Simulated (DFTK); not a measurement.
Something may be wrong with this DFTK 0.8.2 calculation of GaP.

The input run.jl:

```julia
using DFTK
using PseudoPotentialData
using Unitful, UnitfulAtomic
using LinearAlgebra, Printf
include("save.jl")
disable_threading()

# lattice vectors are the columns
lattice = austrip(1u"Å") * [  3.8417188846  -1.9208594423            0.0;
                      0.0   3.3270261483            0.0;
                      0.0            0.0     6.33293273]
symbols   = [:Ga, :Ga, :P, :P]
positions = [[0.3333333333, 0.6666666667, 0.00005449],
             [0.6666666667, 0.3333333333, 0.50005449],
             [0.3333333333, 0.6666666667, 0.37394551],
             [0.6666666667, 0.3333333333, 0.87394551]]
pseudopotentials = PseudoFamily("dojo.nc.sr.pbe.v0_4_1.standard.upf")
elements = Dict(s => ElementPsp(s, pseudopotentials) for s in unique(symbols))
atoms    = [elements[s] for s in symbols]

build_model(lattice, positions; symmetries=true) =
    model_DFT(lattice, atoms, positions;
              functionals=PBE(),
              temperature=austrip(0.05u"eV"),
              smearing=Smearing.FermiDirac(),
              symmetries)
Ecut  = 40.0  # hartree
kgrid = [4, 4, 2]
tol   = 1e-6
to_GPa = ustrip(uconvert(u"GPa", 1u"hartree/bohr^3"))

model = build_model(lattice, positions)
basis = PlaneWaveBasis(model; Ecut, kgrid)
display(basis)
scfres = self_consistent_field(basis;
                               tol,
                               maxiter=100,
                               nbandsalg=FixedBands(; n_bands_converge=16, n_bands_compute=16))
display(scfres.energies)
@printf "Fermi level: %.6f eV\n" ustrip(auconvert(u"eV", something(scfres.εF, NaN)))
forces = compute_forces_cart(scfres)
println("Forces (eV/Å)")
for (s, f) in zip(symbols, forces)
    @printf "%-3s %12.6f %12.6f %12.6f\n" s ustrip.(auconvert.(u"eV/Å", f))...
end
stress = compute_stresses_cart(scfres)
println("Stress (GPa)")
display(round.(stress * to_GPa; digits=4))
println("Levels at the first k-point (eV): ", round.(ustrip.(auconvert.(u"eV", scfres.eigenvalues[1][1:scfres.n_bands_converge])); digits=4))
save_scf!(scfres; forces, stress)
```

Potentials or basis: dojo.nc.sr.pbe.v0_4_1.standard.upf (PBE).

The run is started by

```console
$ julia --threads=1 run.jl  # save.jl only writes the numbers to a file and isn't shown; printed stress counts tension as positive; times include loading and compiling
```

Output:

```text
PlaneWaveBasis discretization:

    Ecut                 : 40.0 Ha
    fft_size             : (48, 48, 72), 165888 total points
    kgrid                : MonkhorstPack([4, 4, 2])
    num.   red. kpoints  : 32
    num. irred. kpoints  : 8

    Discretized Model(gga_x_pbe+gga_c_pbe, 3D):
        lattice (in Bohr)    : [7.2598    , -3.6299   , 0         ]
                               [0         , 6.28717   , 0         ]
                               [0         , 0         , 11.9675   ]
        unit cell volume     : 546.24 Bohr³

        atoms                : Ga₂P₂
        pseudopot. family    : PseudoFamily("dojo.nc.sr.pbe.v0_4_1.standard.upf")

        num. electrons       : 36
        spin polarization    : none
        temperature          : 0.0018375 Ha
        smearing             : DFTK.Smearing.FermiDirac()

        terms                : Kinetic()
                               AtomicLocal()
                               AtomicNonlocal()
                               Ewald(nothing)
                               PspCorrection()
                               Hartree()
                               Xc(gga_x_pbe, gga_c_pbe)
                               Entropy()
ERROR: LoadError: Could not obtain required number of electrons by filling every state. Increase n_bands.
Stacktrace:
  [1] error(s::String)
    @ Base error.jl:44
  [2] compute_occupation(basis::PlaneWaveBasis{Float64, Float64, DFTK.CPU, FFTGrid{Float64, Float64, Array{StaticArraysCore.SVector{3, Int64}, 3}, Array{StaticArraysCore.SVector{3, Float64}, 3}}, Vector{Sta ...
    @ DFTK occupation.jl:65
  [3] next_density(ham::Hamiltonian, nbandsalg::FixedBands, fermialg::FermiBisection; eigensolver::Function, ψ::Nothing, eigenvalues::Nothing, occupation::Nothing, kwargs::@Kwargs{miniter::Int64, tol::Float ...
    @ DFTK self_consistent_field.jl:106
  [4] (::DFTK.var"#fixpoint_map#1100"{ScfConvergenceDensity, Int64, χ0Mixing, Float64, typeof(lobpcg_hyper), AdaptiveDiagtol, FixedBands, FermiBisection, AceExx, ScfDefaultCallback, Bool, UInt64, PlaneWaveB ...
    @ DFTK ./none:-1
   [...]
in expression starting at run.jl:35
```

Task: What happened, and what is wrong with the input?

Result: The input holds a flaw that was put in on purpose: fewer bands than filled states (n_bands_converge = 16).

Time and hardware: the PBE single point behind this (4 atoms in its input) lasted 17 s of wall time on one thread of Intel Xeon 6975P-C (Granite Rapids). The host was shared with other jobs, which can slow a run.
